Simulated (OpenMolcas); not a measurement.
**Zr³⁺ among point charges: CASSCF levels and susceptibility**

Aim: the splitting of the states of Zr³⁺ in the field of 5 point charges, its lowest levels with spin-orbit coupling and its magnetic susceptibility.

Method: state-averaged CASSCF, spin-orbit coupling by RASSI with atomic mean-field integrals. Code: OpenMolcas 26.06.

1 further run of the same task is left out (it didn't finish).

## Step 1: Starting point

- Species: Zr³⁺ (zirconium, Z = 40, 37 electrons)
- Basis: ANO-RCC-VDZP [6s5p3d1f], 43 functions
- Scalar Hamiltonian: DKH2, point nucleus
- Inactive shells: 1s 2s 2p 3s 3p 3d 4s 4p
- Active space: 1 electron in 5 orbitals (4d)
- Some configurations of this space: 4d
- Orbitals: optimised for each spin and parity, averaged over all roots

Outer shells as boxes (Hund's rule):

4d
```
4d [↑ ][  ][  ][  ][  ]
```

The ion sits among 5 point charges of -2 e arranged as a trigonal bipyramid (D3h), 2.17 Å from the ion, with the axial distance 1.866 Å. The active orbitals were held to one l.

The work runs as a chain of OpenMolcas steps in one folder; each step below is one input file. Labels, J, g values, rates, χT and fits are worked out afterwards by a script from the matrices that RASSI stores.

## Step 2: Basis and integrals

a.inp reads:

```
&GATEWAY
Coord
1

Zr 0.0 0.0 0.0
Basis=ANO-RCC-VDZP
Group=NoSym
NoMove
AngMom=0.0 0.0 0.0
AMFI
XField
5 Angstrom 0
2.170000 0.000000 0.000000 -2.000000
-1.085000 1.879275 0.000000 -2.000000
-1.085000 -1.879275 0.000000 -2.000000
0.000000 0.000000 1.866200 -2.000000
0.000000 0.000000 -1.866200 -2.000000
&SEWARD
```

On the command line:

```bash
> OMP_NUM_THREADS=1 MOLCAS_MEM=1689 MOLCAS_PROJECT=a pymolcas a.inp > a.log
```

The log of the run:

```text
Basis set label: ZR.ANO-RCC...6S5P3D1F.

      Electronic valence basis set:
      ------------------
      Associated Effective Charge  40.000000 au
      Associated Actual Charge     40.000000 au
      Nuclear Model: Point charge

      Shell  nPrim  nBasis  Cartesian Spherical Contaminant
         s      21       6        X
         p      18       5        X
         d      13       3                 X
         f       6       1                 X
                  Relativistic Douglas-Kroll-Hess integrals:
                    - DKH order of Hamiltonian: 2
                    - DKH order of Properties : 0
                  Atomic mean-field integrals
```

## Step 3: CASSCF: doublets, 5 roots

a.inp reads:

```
&RASSCF
FileOrb=start.orb
Symmetry=1
Spin=2
nActEl=1 0 0
Inactive=18
Ras2=5
CIRoot=5 5 1
SDav=5
CIMx=300
Iter=120 100
PrWF=0.3
OrbListing=Nothing
MaxOrb=0
SupSym
1
15 10 11 12 13 14 19 20 21 22 23 32 33 34 35 36
>>> COPY $Project.JobIph JOB001
```

start.orb holds the contracted functions of the basis, ordered by shell, or the orbitals of the step before.

The log of the run (excerpt; [...] marks lines left out):

```text
[...]
      Number of active orbitals                  5
[...]
      Spin quantum number                      0.5
[...]
      Active orbitals                            5
[...]
      Number of CSFs                             5
      Number of root(s) required                 5
[...]
      Convergence after  7 iterations
[...]
      Natural orbitals and occupation numbers for root  1
      sym 1:  -0.000000  -0.000000   0.000000   0.000000   1.000000
      Natural orbitals and occupation numbers for root  2
      sym 1:   1.000000   0.000000   0.000000   0.000000   0.000000
      Natural orbitals and occupation numbers for root  3
      sym 1:   0.000000   0.000000   0.000000   1.000000  -0.000000
::    RASSCF root number  1 Total energy:  -3602.19085880
::    RASSCF root number  2 Total energy:  -3602.19085879
::    RASSCF root number  3 Total energy:  -3602.18092855
::    RASSCF root number  4 Total energy:  -3602.18092855
::    RASSCF root number  5 Total energy:  -3602.04558558
```

## Step 4: RASSI: spin-orbit coupling between the states

a.inp reads:

```
&RASSI
NrOfJobIphs=1 5
1 2 3 4 5
IphNames
JOB001
EJob
SpinOrbit
DIPRint=1.0
SOCoupling=1000.0
Subsets=2
Property=9
'ANGMOM' 1 'ANGMOM' 2 'ANGMOM' 3 'MLTPL  1' 1 'MLTPL  1' 2 'MLTPL  1' 3
'AMFI' 1 'AMFI' 2 'AMFI' 3
SOProperty=3
'ANGMOM' 1 'ANGMOM' 2 'ANGMOM' 3
```

On the command line:

```bash
> OMP_NUM_THREADS=1 MOLCAS_MEM=1689 MOLCAS_PROJECT=a pymolcas a.inp > a.log
```

The log of the run (excerpt; [...] marks lines left out):

```text
SPIN-FREE ENERGIES:
  (Shifted by EMIN (a.u.) =      -3602.1908587998)
 SF State       Relative EMIN(au)   Rel lowest level(eV)    D:o, cm**(-1)      L_eff
     1             0.0000000000        0.0000000000              0.0000         2.0
     2             0.0000000096        0.0000002622              0.0021         2.0
     3             0.0099302518        0.2702159186           2179.4384         2.0
     4             0.0099302518        0.2702159186           2179.4384         2.0
     5             0.1452732236        3.9530857998          31883.7872         1.9
     Dipole printing threshold changed to   1.00000000E+00
[...]
Eigenvalues of complex Hamiltonian:
   -----------------------------------
  (Shifted by EMIN (a.u.) =      -3602.1908587998)
 SO State       Relative EMIN(au)   Rel lowest level(eV)    D:o, cm**(-1)     J-value
     1            -0.0022447390        0.0000000000              0.0000         1.0
     2            -0.0022447390        0.0000000000              0.0000         1.0
     3             0.0019854532        0.1151093928            928.4199         1.2
     4             0.0019854532        0.1151093928            928.4199         1.2
     5             0.0090293994        0.3067849333           2474.3874         1.8
     6             0.0090293994        0.3067849333           2474.3874         1.8
     7             0.0110401066        0.3614990630           2915.6866         2.0
     8             0.0110401066        0.3614990630           2915.6866         2.0
     9             0.1453235168        4.0155368039          32387.4885         2.0
    10             0.1453235168        4.0155368039          32387.4885         2.0
Weights of the five most important spin-orbit-free states for each spin-orbit state.
[...]
```

Time for these steps: 1.4 s (1 thread of Arm Neoverse V2, shared host).

States without spin-orbit coupling:

```csv
state,degeneracy,E (cm-1),free-ion L (%)
2E,2,0,D (100)
2E,2,2179,D (100)
2A1,1,31884,D (100)
```

With spin-orbit coupling:

| E (cm-1) | Degeneracy | Label | 2S+1 | g |
| --- | --- | --- | --- | --- |
| 0.0 | 2 | E3/2 | 2 | 0.00 0.00 2.04 |
| 928.4 | 2 | E1/2 | 2 | 0.00 0.00 6.00 |
| 2474 | 2 | E1/2 | 2 | 0.00 0.09 0.09 |
| 2916 | 2 | E3/2 | 2 | 0.00 0.00 3.96 |
| 32387 | 2 | E1/2 | 2 | 2.00 2.09 2.09 |

Labels of spin-orbit levels are those of the rotation subgroup (D3 for D3h). Principal g values are given for doublets only; a zero marks a field direction without first-order Zeeman splitting.

Powder χT (cm³ K/mol): 0.13 at 2 K, 0.13 at 5 K, 0.13 at 10 K, 0.14 at 20 K, 0.15 at 50 K, 0.17 at 100 K, 0.19 at 150 K, 0.21 at 200 K, 0.23 at 250 K, 0.25 at 300 K.

Orbitals of the lowest block (energies include the constant potential of the surroundings):

```csv
shell,space,energy (hartree),mean occupation,⟨r²⟩ (bohr²)
1s,inactive,-663.3529,2.000,0.00182
2s,inactive,-93.2399,2.000,0.0310
2p,inactive,-82.7919,6.000,0.0245
3s,inactive,-15.1350,2.000,0.238
3p,inactive,-11.6248,6.000,0.246
3d,inactive,-5.8431,10.000,0.245
4s,inactive,-0.9198,2.000,1.66
4p,inactive,0.1034,6.000,2.07
4d,RAS2,,1.000,5.01
```

## Step 5: Summary of results

| quantity | value |
| --- | --- |
| method | CASSCF |
| spin-free ground state | 2E, 2-fold in its orbital part |
| first state of the same spin within the active space | 2E at 2180 cm⁻¹ |
| lowest level | 2-fold E3/2, g = 0.00, 0.00, 2.04 |
| next level | 928.4 cm⁻¹ |
| χT at 300 K | 0.25 cm³ K/mol |
| effective moment at 300 K | 1.42 μB |

In words: The spin-free ground state (2E) comes to 100 % from free-ion D terms and keeps the highest spin of the shell. χT at 300 K is 0.25, against 0.38 cm³ K/mol for the spin alone, so orbital moment lowers it. The field of point charges can differ much from that of real complexes. Point charges carry no covalency, so the field is a model and not that of real ligands.
